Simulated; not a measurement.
# YB2: response to strain

YB2 is deformed so: equal xx and yy strain of -1 %. What stress and forces result, by LAPW, PAW and all-electron datasets made for the crystal?

Method: DFT PBEsol, scalar-relativistic.

## (1) The system as given

It takes space group P6/mmm (No. 191, hexagonal). Conventional cell: a = 3.304 Å, b = 3.304 Å, c = 3.846 Å, α = 90.00°, β = 90.00°, γ = 120.00°. Y (site symmetry 6/mmm) is surrounded by 12 B at 2.71 Å. Around B (site symmetry -6m2) lie 3 B at 1.91 Å and 6 Y at 2.71 Å.

Coordinates:

```cif
data_structure
_symmetry_space_group_name_H-M 'P6/mmm'
_symmetry_Int_Tables_number 191
_cell_length_a 3.3042
_cell_length_b 3.3042
_cell_length_c 3.8465
_cell_angle_alpha 90.000
_cell_angle_beta 90.000
_cell_angle_gamma 120.000
_cell_volume 36.37
loop_
_atom_site_label
_atom_site_type_symbol
_atom_site_symmetry_multiplicity
_atom_site_Wyckoff_symbol
_atom_site_fract_x
_atom_site_fract_y
_atom_site_fract_z
_atom_site_occupancy
Y1 Y 1 a 0.00000 0.00000 0.00000 1
B1 B 2 d 0.33333 0.66667 0.50000 1
```

The file gives the conventional cell by its symmetry; the runs use the cell typed in the input.

Atoms are numbered in the order of the input: Y1, B2, B3.

## (2) The deformed structure

Space group P6/mmm before, P6/mmm after.

## (3) Full-potential LAPW

File input.yaml:

```yaml
crystal:
  lattice:
    - [3.2711575116, 0.0, 0.0]
    - [-1.6355787559, 2.8329055049, 0.0]
    - [0.0, 0.0, 3.8465]
  atoms:
    - { symbol: "Y", position: [0.0, 0.0, 0.0] }
    - { symbol: B, position: [0.3333333333, 0.6666666667, 0.5] }
    - { symbol: B, position: [0.6666666667, 0.3333333333, 0.5] }
kpoints:
  mp_grid: { grid: [11, 11, 9] }
  band_path:
    path:
      - [0.0, 0.0, 0.0]
      - [0.5, 0.0, 0.0]
      - [0.3333333333, 0.3333333333, 0.0]
      - [0.0, 0.0, 0.0]
      - [0.0, 0.0, 0.5]
      - [0.5, 0.0, 0.5]
      - [0.3333333333, 0.3333333333, 0.5]
      - [0.0, 0.0, 0.5]
      - [0.5, 0.0, 0.5]
    npoints: 5
scf:
  occupations: { method: fermi_dirac, width: 0.03 }
hamiltonian:
  xc: pbesol
  pseudopotentials: { kind: all_electron, lapw: { basis_error: 0.001 } }
output:
  forces: true
  stress: true
  eigenvalues: true
```

Command:

```console
$ dft run input.yaml --threads 1 --pin off --max-ram 4096MiB --backend cpu --events-out ev --progress --plain --runs-dir out
```

The program printed (excerpt; [...] marks lines left out):

```text
LAPW: plane waves up to 8.299 Å⁻¹, error target 1.0e-3 eV per atom; small_component_spin mean_spin; B in spheres of 0.944 Å, 5 of its electrons in bands, Dirac shells []; Y in spheres of 1.269 Å, 29 of its electrons in bands, Dirac shells []
[...]
Pseudopotentials: kind: all_electron
Pseudopotential: Y, LAPW, valence charge 29, Koelling and Harmon's equation, gaussian nucleus
Pseudopotential: B, LAPW, valence charge 5, Koelling and Harmon's equation, gaussian nucleus
Functional definition: PBEsol
[...]
Crystal: 3 atoms, lattice volume = 35.645 Å³
Basis set: ecut = 262.4379925685738 eV, 353 PW (Γ), exchange–correlation at level 2
Bands: 24, of which v1, the nominal top of the filled ones, is band 20 counted from 1 (19 counted from 0)
Symmetry: 24 space group operations
Space group: P6/mmm (ITA 191), of the structure as read, at distance tolerance 3.3e-5 Å
k-points: 80 of 1089
[...]
SCF iter   1: F=—  HF=-93414.477527 eV  |F-HF|=—  |Δ(HF+E_count)|=         —  Δρ=5.95e-2  dr2=2.80e0  ethr=7.17e-3  ⟨swp⟩=2.0  Hψ=12564  notcnv=0
[...]
the basis was enlarged: its passes take 43.9 KiB over the memory plan, 1 of 1 planned eigensolver slots
[...]
SCF iter   9: F=-93413.522258 eV  HF=-93413.522258 eV  |F-HF|=2.65e-9  |Δ(HF+E_count)|=   2.74e-8  Δρ=2.95e-6  dr2=3.97e-9  ethr=3.16e-10  ⟨swp⟩=3.0  Hψ=5327  notcnv=0
[...]
NSCF: frozen V_eff on 41 k-points
SCF converged after 9 iterations
Free energy (F): -93413.522258 eV
[...]
E sigma→0 (E₀):  -93413.520802 eV
Entropy (-TS):   -0.002911 eV (-0.970 meV/atom)
Fermi energy:    13.593680 eV
[...]
--- Forces (eV/Å), atoms counted from 1 ---
  atom   1  Y      0.00000000     0.00000000     0.00000000
  atom   2  B      0.00000000    -0.00000000     0.00000000
  atom   3  B      0.00000000     0.00000000     0.00000000
[...]
--- Stress (GPa, compression-positive) ---
       -0.092416       0.000000       0.000000
        0.000000      -0.092416       0.000000
        0.000000       0.000000      -2.094941
  P = ⅓ Tr σ = -0.7599 GPa (-7.599 kbar)
--- Band table (eV; the first three rows and the last of 80) ---
  k-point 0: bands = ["-347.2171", "-265.1731", "-265.1612", "-265.1612", "-157.6941", "-157.6878", "-130.0461", "-130.0378", "-130.0378", "-130.0319", "-130.0319", "-27.3216", "-7.5116", "-6.9315", "-6.9315", "2.8900", "12.3890", "12.8971", "12.9542", "12.9542", "19.0390", "19.0390", [...]
[...]
```

Wall time 8.8 s (1 thread of Intel Xeon 6975P-C (Granite Rapids), shared host); peak memory 0.37 GiB.

Read from it: pressure -0.76 GPa; no gap.

## (4) PAW on the default files

File input.yaml:

```yaml
crystal:
  lattice:
    - [3.2711575116, 0.0, 0.0]
    - [-1.6355787559, 2.8329055049, 0.0]
    - [0.0, 0.0, 3.8465]
  atoms:
    - { symbol: "Y", position: [0.0, 0.0, 0.0] }
    - { symbol: B, position: [0.3333333333, 0.6666666667, 0.5] }
    - { symbol: B, position: [0.6666666667, 0.3333333333, 0.5] }
kpoints:
  mp_grid: { grid: [11, 11, 9] }
scf:
  occupations: { method: fermi_dirac, width: 0.03 }
hamiltonian:
  xc: pbesol
  pseudopotentials: { kind: paw }
output:
  forces: true
  stress: true
  eigenvalues: true
  efg: { contact_densities: true }
```

Command:

```console
$ dft run input.yaml --threads 1 --pin off --max-ram 4096MiB --backend cpu --events-out ev --progress --plain --runs-dir out
```

The program printed (excerpt; [...] marks lines left out):

```text
Y: output.efg is read without spin–orbit coupling, which moves field gradients at and beside such atoms by some per cent and up to a factor of two; PAW files take it under magnetization.noncollinear and magnetization.spin_orbit
[...]
Pseudopotentials: kind: paw
Pseudopotential: Y, paw, valence charge 11, recommended cutoff 420 eV (normal)
Pseudopotential: B, paw, valence charge 3, recommended cutoff 420 eV (normal)
[... 1 set-up line as earlier in the session ...]
[...]
Crystal: 3 atoms, lattice volume = 35.645 Å³
Basis set: ecut = 420 eV, 709 PW (Γ), exchange–correlation on 48×48×54 points (8 copies of the dense FFT grid, shifted against one another)
Bands: 13, of which v1, the nominal top of the filled ones, is band 9 counted from 1 (8 counted from 0)
[... 2 set-up lines as earlier in the session ...]
k-points: 80 of 1089
[...]
--- Stress (GPa, compression-positive) ---
       -0.065031       0.000000       0.000000
        0.000000      -0.065031       0.000000
        0.000000       0.000000      -2.104600
  P = ⅓ Tr σ = -0.7449 GPa (-7.449 kbar)
--- PAW observables at the nuclei: V_zz in 10²¹ V/m², potentials from the cell's mean, atoms counted from 1 ---
  atom   1  Y  V_zz =    +0.714842   η = 0.0000   by run symmetry: allowed
            electrostatic potential = -5719.459110 V   contact ρ = 443148.866055 e/Å³
  atom   2  B  V_zz =    +0.414673   η = 0.0000   by run symmetry: allowed
            electrostatic potential = -329.890071 V   contact ρ = 481.628104 e/Å³
  atom   3  B  V_zz =    +0.414673   η = 0.0000   by run symmetry: allowed
            electrostatic potential = -329.890071 V   contact ρ = 481.628104 e/Å³
--- Band table (eV; the first three rows and the last of 80) ---
  k-point 0: bands = ["-28.7941", "-8.9854", "-8.4051", "-8.4051", "1.4151", "10.9156", "11.4233", "11.4807", "11.4807", "17.5643", "17.5643", "17.6517", "18.0093"]
[...]
```

Run time: 1.9 s. Hardware: 1 thread of Intel Xeon 6975P-C (Granite Rapids), shared host; peak memory 0.42 GiB.

Read from it: pressure -0.74 GPa; no gap; Vzz Y1 0.71 (η = 0.00), B2 0.41 (η = 0.00) (10²¹ V/m²).

## (5) All-electron PAW on datasets made for the crystal

Changes to input.yaml since step 4:

```diff
@@ -15,3 +15,3 @@
   xc: pbesol
-  pseudopotentials: { kind: paw }
+  pseudopotentials: { kind: all_electron, datasets: crystal }
 output:
```

Command:

```console
$ dft run input.yaml --threads 1 --pin off --max-ram 4096MiB --backend cpu --events-out ev --progress --plain --runs-dir out
```

The program printed (excerpt; [...] marks lines left out):

```text
[...]
Y: output.efg is read without spin–orbit coupling, which moves field gradients at and beside such atoms by some per cent and up to a factor of two; PAW files take it under magnetization.noncollinear and magnetization.spin_orbit
[...]
[... 1 set-up line as earlier in the session ...]
Pseudopotential: Y, paw, valence charge 11, recommended cutoff 280 eV (normal), Koelling and Harmon's equation, gaussian nucleus
Pseudopotential: B, paw, valence charge 3, recommended cutoff 280 eV (normal), Koelling and Harmon's equation, gaussian nucleus
[... 1 set-up line as earlier in the session ...]
[...]
Crystal: 3 atoms, lattice volume = 35.645 Å³
Basis set: ecut = 280 eV, 377 PW (Γ), exchange–correlation on 36×36×48 points (8 copies of the dense FFT grid, shifted against one another)
Bands: 13, of which v1, the nominal top of the filled ones, is band 9 counted from 1 (8 counted from 0)
[... 1 set-up line as earlier in the session ...]
[...]
  atom   3  B      0.00000000     0.00000000     0.00000000
[...]
--- Stress (GPa, compression-positive) ---
       -0.093674      -0.000000       0.000000
       -0.000000      -0.093674       0.000000
        0.000000       0.000000      -2.095358
  P = ⅓ Tr σ = -0.7609 GPa (-7.609 kbar)
--- PAW observables at the nuclei: V_zz in 10²¹ V/m², potentials from the cell's mean, atoms counted from 1 ---
  atom   1  Y  V_zz =    +0.683932   η = 0.0000   by run symmetry: allowed
            electrostatic potential = -5717.440467 V   contact ρ = 443213.626446 e/Å³
  atom   2  B  V_zz =    +0.435329   η = 0.0000   by run symmetry: allowed
            electrostatic potential = -329.209302 V   contact ρ = 481.652329 e/Å³
  atom   3  B  V_zz =    +0.435329   η = 0.0000   by run symmetry: allowed
            electrostatic potential = -329.209302 V   contact ρ = 481.652329 e/Å³
--- Band table (eV; the first three rows and the last of 80) ---
  k-point 0: bands = ["-27.3216", "-7.5116", "-6.9316", "-6.9316", "2.8900", "12.3890", "12.8971", "12.9541", "12.9541", "19.0388", "19.0388"]
[...]
```

Wall time 4.8 s (1 thread of Intel Xeon 6975P-C (Granite Rapids), shared host); peak memory 0.47 GiB.

Result: pressure -0.76 GPa; no gap; Vzz Y1 0.68 (η = 0.00), B2 0.44 (η = 0.00) (10²¹ V/m²).

## (6) Stress and forces compared

Stress (GPa, compression positive):

```tsv
method	xx	yy	zz	yz	xz	xy
LAPW	-0.09	-0.09	-2.09	0.00	0.00	0.00
PAW	-0.07	-0.07	-2.10	0.00	0.00	0.00
crystal datasets	-0.09	-0.09	-2.10	0.00	0.00	0.00
```

| method | pressure (GPa) | Vzz Y1 (10²¹ V/m²) | Vzz B2 (10²¹ V/m²) | SCF cycles, all passes |
| --- | --- | --- | --- | --- |
| LAPW | -0.76 | – | – | 9 |
| PAW | -0.74 | 0.71 | 0.41 | 6 |
| crystal datasets | -0.76 | 0.68 | 0.44 | 9 |

## (7) What came out

```
                                 quantity                                              value
                                 pressure  LAPW -0.76, PAW -0.74, crystal datasets -0.76 GPa
largest shear or deviatoric stress (LAPW)                                           1.34 GPa
```

**Reading.** The largest part of the stress beyond the pressure is 1.34 GPa in size, in the zz component; the atoms are carried along and not relaxed. No run of the undeformed cell stands beside it, so the pressure holds what the given cell had before the change. PAW: stress within 0.03 GPa of LAPW. Crystal datasets: stress within 0.01 GPa of LAPW.
